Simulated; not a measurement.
# CH3F3Sn: one molecule under many settings, part 2 of 2

Gaussian basis; the settings change from run to run. Earlier steps stand in the parts before.

**7. r2SCAN/x2c-TZVPPall**

This run has charge +1, multiplicity 2, atoms shaken by 0.03 Å, D3(BJ) dispersion.

Contents of in.yaml:

```yaml
crystal:
  periodic: [false, false, false]
  atoms:
    - {symbol: F, position_ang: [0.794904, -0.983888, 1.542936]}
    - {symbol: C, position_ang: [0.755454, -0.686805, 0.262480]}
    - {symbol: F, position_ang: [0.666338, -1.865209, -0.423654]}
    - {symbol: F, position_ang: [1.990841, -0.178701, -0.012683]}
    - {symbol: Sn, position_ang: [-0.810656, 0.705605, -0.253947]}
    - {symbol: H, position_ang: [-0.502033, 2.120224, 0.644300]}
    - {symbol: H, position_ang: [-0.621274, 1.007189, -1.956098]}
    - {symbol: H, position_ang: [-2.257158, -0.002606, 0.193390]}
basis:
  gaussian: {orbitals: x2c-TZVPPall}
total_charge: 1
magnetization: {spin_polarized: true, initial_magnetization: 1}
hamiltonian: {xc: {name: r2SCAN}, dispersion: d3bj}
output: {forces: true}
```

Started as:

```sh
> dft run in.yaml --threads 4 --pin off --events-out ev --progress --plain --max-ram 10444MiB
```

Log:

```text
Warning: the engine holds no damping parameters fitted to this dispersion correction and functional, so the run takes those fitted to r2scan beside the three-body term, which d3bj leaves out (hamiltonian.dispersion, under Limitations)
Functional definition: r2SCAN
  name "r2SCAN"
  cite "Furness, Kaplan, Ning, Perdew & Sun, J. Phys. Chem. Lett. 11, 8208 (2020) doi:10.1021/acs.jpclett.0c02405"
  cite "Furness, Kaplan, Ning, Perdew & Sun, J. Phys. Chem. Lett. 11, 9248 (2020) doi:10.1021/acs.jpclett.0c03077"
  parent r2scan
  parameter k0 = 0.174
  parameter k1 = 0.065
  parameter a1 = 4.9479
  exchange = r2scan_x(k0 = k0, k1 = k1, a1 = a1)
  correlation = r2scan_c
1393 factors; their error is unknown
mean field evaluation 1: about -177296.8986 eV, gradient 5.7e1 eV
mean field evaluation 2: about -177121.6199 eV, gradient 1.9e2 eV
mean field evaluation 4: about -177305.7895 eV, gradient 2.4e1 eV
mean field evaluation 8: about -177308.2424 eV, gradient 3.1e0 eV
mean field evaluation 16: about -177308.2883 eV, gradient 2.6e-1 eV
mean field evaluation 32: about -177308.2884 eV, gradient 8.3e-5 eV
mean field -177308.28844417 eV, -6515.9594164489 hartree, gradient 1.5e-5 eV, S^2 0.754271; 6 other end points of the search recorded, 0 dependent functions left out
the calculation of the forces begins
reference -177308.28845616 eV, -6515.9594168895 hartree; 43, 42 occupied and 183, 184 virtual orbitals, 1393 factors
Total energy: -177308.32446545 eV, -6515.9607402065 hartree
Relativity: scalar
Atom 0 at     0.794904    -0.983888     1.542936 Å, force    -1.512170     0.807408    -0.029229 eV/Å
Atom 1 at     0.755454    -0.686805     0.262480 Å, force     6.374050    -5.038197     0.697586 eV/Å
Atom 2 at     0.666338    -1.865209    -0.423654 Å, force    -1.050047     1.987577     0.267634 eV/Å
Atom 3 at     1.990841    -0.178701    -0.012683 Å, force    -2.008755     0.641354    -0.472715 eV/Å
Atom 4 at    -0.810656     0.705605    -0.253947 Å, force    -2.352222     2.911543    -1.149204 eV/Å
Atom 5 at    -0.502033     2.120224     0.644300 Å, force     0.323659    -0.270715     0.134027 eV/Å
Atom 6 at    -0.621274     1.007189    -1.956098 Å, force     0.339638    -0.465326     0.348470 eV/Å
Atom 7 at    -2.257158    -0.002606     0.193390 Å, force    -0.114152    -0.573645     0.203432 eV/Å
Dipole moment:    -0.256467     0.183944    -0.075484 e Å
```

Wall time 21 s (4 threads of Arm Neoverse V1, shared host); peak memory 0.47 GiB.

Largest force 8.155 eV/Å, ⟨S²⟩ 0.754.

**8. B97M-V/def2-SVP**

Set apart from the defaults: multiplicity 3, the search for lower states set to light.

Contents of in.yaml:

```yaml
crystal:
  periodic: [false, false, false]
  atoms:
    - {symbol: F, position_ang: [0.798966, -1.026055, 1.564398]}
    - {symbol: C, position_ang: [0.805526, -0.719998, 0.254938]}
    - {symbol: F, position_ang: [0.684396, -1.879965, -0.414536]}
    - {symbol: F, position_ang: [2.029565, -0.237839, -0.023988]}
    - {symbol: Sn, position_ang: [-0.787861, 0.710299, -0.270523]}
    - {symbol: H, position_ang: [-0.512642, 2.116334, 0.643121]}
    - {symbol: H, position_ang: [-0.659276, 1.004935, -1.939095]}
    - {symbol: H, position_ang: [-2.266574, -0.024910, 0.129886]}
basis:
  gaussian: {orbitals: def2-SVP}
magnetization: {spin_polarized: true, initial_magnetization: 2}
hamiltonian: {xc: {name: B97M-V}}
scf: {lower_state_search: light}
```

Launched as before.

Log:

```text
Functional definition: B97M-V
  name "B97M-V"
  cite "Mardirossian & Head-Gordon, J. Chem. Phys. 142, 074111 (2015) doi:10.1063/1.4907719"
  cite "Becke, J. Chem. Phys. 107, 8554 (1997) doi:10.1063/1.475007"
  cite "Vydrov & Van Voorhis, J. Chem. Phys. 133, 244103 (2010) doi:10.1063/1.3521275"
  # Of w^i u^j: cxij and so on, Table III.
  parameter cx00 = 1.000
  parameter cx01 = 1.308
  parameter cx02 = 1.901
  parameter cx10 = 0.416
  parameter cx11 = 3.070
  parameter css00 = 1.000
  parameter css02 = -1.855
  parameter css10 = -5.668
  parameter css32 = -20.497
  parameter css42 = -20.364
  parameter cos00 = 1.000
  parameter cos01 = 1.573
  parameter cos03 = -6.298
  parameter cos10 = 2.535
  parameter cos32 = -6.427
  parameter b = 6.0
  parameter c = 0.01
  gx(w, u) = cx00 + cx01*u + cx02*u^2 + (cx10 + cx11*u)*w
  gss(w, u) = css00 + css02*u^2 + css10*w + (css32*w^3 + css42*w^4)*u^2
  gos(w, u) = cos00 + cos01*u + cos03*u^3 + cos10*w + cos32*w^3*u^2
  exchange = spin_sum(e_x_unif_s*gx(b97_w, b97_u_x))
  correlation = spin_sum(e_c_pw_mod_same_spin*gss(b97_w, b97_u_same))
      + integral(e_c_pw_mod_opposite_spin*gos(b97_w_opposite, b97_u_opposite)) + vv10(b, c)
1067 factors; their error is unknown
mean field evaluation 1: about -15047.7131 eV, gradient 2.0e1 eV
mean field evaluation 2: about -15042.6319 eV, gradient 3.4e1 eV
mean field evaluation 4: about -15049.8891 eV, gradient 2.1e0 eV
mean field evaluation 8: about -15049.9228 eV, gradient 2.3e-1 eV
mean field evaluation 16: about -15049.8746 eV, gradient 5.2e-4 eV
mean field evaluation 32: about -15048.8954 eV, gradient 6.9e0 eV
mean field -15049.87461998 eV, -553.0726911127 hartree, gradient 4.3e-5 eV, S^2 2.003106; 6 other end points of the search recorded, 0 dependent functions left out
reference -15049.87468083 eV, -553.0726933490 hartree; 30, 28 occupied and 67, 69 virtual orbitals, 1067 factors
Total energy: -15049.87468083 eV, -553.0726933490 hartree
```

It took 10 s on 4 threads of Arm Neoverse V1, shared host.

⟨S²⟩ 2.003.

**9. PBE/def2-mTZVPP**

Options: atoms shaken by 0.08 Å, D3(BJ) with three-body dispersion, high accuracy.

Contents of in.yaml:

```yaml
crystal:
  periodic: [false, false, false]
  atoms:
    - {symbol: F, position_ang: [0.817442, -1.051143, 1.598844]}
    - {symbol: C, position_ang: [0.795541, -0.714139, 0.272372]}
    - {symbol: F, position_ang: [0.635443, -1.881865, -0.444412]}
    - {symbol: F, position_ang: [2.011920, -0.132754, -0.055642]}
    - {symbol: Sn, position_ang: [-0.908564, 0.730112, -0.252480]}
    - {symbol: H, position_ang: [-0.515083, 2.221514, 0.611476]}
    - {symbol: H, position_ang: [-0.658246, 0.923115, -1.937802]}
    - {symbol: H, position_ang: [-2.262410, -0.060164, 0.101271]}
basis:
  gaussian: {orbitals: def2-mTZVPP}
hamiltonian: {xc: {name: PBE}, dispersion: d3bjatm}
accuracy: high
```

Launched as before.

Log:

```text
Functional definition: PBE
  name "PBE"
  cite "Perdew, Burke & Ernzerhof, Phys. Rev. Lett. 77, 3865 (1996) doi:10.1103/PhysRevLett.77.3865"
  parent pbe
  parameter kappa = 0.804
  parameter beta = 0.06672455060314922
  exchange = pbe_x(kappa = kappa, mu = beta*pi^2/3)
  correlation = pbe_c(beta = beta)
3024 factors; integrals over basis functions are off by at most 6.6e-9 eV
mean field evaluation 1: about -15059.3471 eV, gradient 4.0e1 eV
mean field evaluation 2: about -15054.9791 eV, gradient 6.8e1 eV
mean field evaluation 4: about -15061.6813 eV, gradient 2.9e0 eV
mean field evaluation 8: about -15061.6956 eV, gradient 1.6e-1 eV
mean field evaluation 16: about -15061.6957 eV, gradient 7.3e-5 eV
mean field -15061.69566636 eV, -553.5071065549 hartree, gradient 1.2e-8 eV, S^2 0.000000; 0 other end points of the search recorded, 0 dependent functions left out
reference -15061.69567137 eV, -553.5071067390 hartree; 29, 29 occupied and 113, 113 virtual orbitals, 3024 factors
Total energy: -15061.82569573 eV, -553.5118850458 hartree
```

It took 4.6 s on 4 threads of Arm Neoverse V1, shared host; peak memory 0.52 GiB.

**10. BLYP/def2-mTZVP**

This run has density fitting with def2-universal-jkfit.

Contents of in.yaml:

```yaml
crystal:
  periodic: [false, false, false]
  atoms:
    - {symbol: F, position_ang: [0.798966, -1.026055, 1.564398]}
    - {symbol: C, position_ang: [0.805526, -0.719998, 0.254938]}
    - {symbol: F, position_ang: [0.684396, -1.879965, -0.414536]}
    - {symbol: F, position_ang: [2.029565, -0.237839, -0.023988]}
    - {symbol: Sn, position_ang: [-0.787861, 0.710299, -0.270523]}
    - {symbol: H, position_ang: [-0.512642, 2.116334, 0.643121]}
    - {symbol: H, position_ang: [-0.659276, 1.004935, -1.939095]}
    - {symbol: H, position_ang: [-2.266574, -0.024910, 0.129886]}
basis:
  gaussian: {orbitals: def2-mTZVP, fitting: {mean_field: def2-universal-jkfit}}
hamiltonian: {xc: {name: BLYP}}
```

Same command.

Log:

```text
Functional definition: BLYP
  name "BLYP"
  cite "Becke, Phys. Rev. A 38, 3098 (1988) doi:10.1103/PhysRevA.38.3098"
  cite "Lee, Yang & Parr, Phys. Rev. B 37, 785 (1988) doi:10.1103/PhysRevB.37.785"
  parameter beta = 0.0042
  parameter a = 0.04918
  parameter b = 0.132
  parameter c = 0.2533
  parameter d = 0.349
  exchange = b88_x(beta = beta)
  correlation = lyp_c(a = a, b = b, c = c, d = d)
578 factors; integrals over basis functions are off by at most 1.6e0 eV
mean field evaluation 1: about -15065.2124 eV, gradient 4.6e1 eV
mean field evaluation 2: about -15060.3959 eV, gradient 7.6e1 eV
mean field evaluation 4: about -15068.2390 eV, gradient 2.9e0 eV
mean field evaluation 8: about -15068.2546 eV, gradient 4.0e-2 eV
mean field -15068.25461997 eV, -553.7481436542 hartree, gradient 3.1e-5 eV, S^2 0.000000; 0 other end points of the search recorded, 0 dependent functions left out
reference -15068.25497973 eV, -553.7481568750 hartree; 29, 29 occupied and 92, 92 virtual orbitals, 578 factors
Total energy: -15068.25497973 eV, -553.7481568750 hartree
```

It took 0.95 s on 4 threads of Arm Neoverse V1, shared host.

**11. The runs in one table**

| level | charge | multiplicity | geometry | functions | energy (eV) | time |
| --- | --- | --- | --- | --- | --- | --- |
| B97/def2-SVP | 0 | 1 | relaxed | 97 | -15057.436 | 2.3 s |
| r2SCAN/def2-TZVPD | 0 | 1 | shaken | 240 | -15065.745 | 5.5 s |
| B2PLYP/def2-SVP | 0 | 1 | shaken | 97 | -15044.789 | 3.7 s |
| wB97/def2-TZVPD | 1 | 2 | shaken | 240 | -15059.723 | 15 s |
| PBE/def2-SVP | 0 | 1 | scaled | 97 | -15050.419 | 0.65 s |
| r2SCAN/x2c-TZVPPall | 1 | 2 | shaken | 226 | -177308.324 | 21 s |
| B97M-V/def2-SVP | 0 | 3 | relaxed | 97 | -15049.875 | 10 s |
| PBE/def2-mTZVPP | 0 | 1 | shaken | 142 | -15061.826 | 4.6 s |
| BLYP/def2-mTZVP | 0 | 1 | relaxed | 121 | -15068.255 | 0.95 s |

**12. Outcome**

What follows sums up all 2 parts.

| quantity | value |
| --- | --- |
| runs | 9 |
| quickest | PBE/def2-SVP, 0.65 s |
| slowest | r2SCAN/x2c-TZVPPall, 21 s |
| spread of total energies, same state and geometry | 10.8 eV |

What this shows: Run time spans a factor of 32, from PBE/def2-SVP to r2SCAN/x2c-TZVPPall. The jobs differ in tasks and options as well as level. 
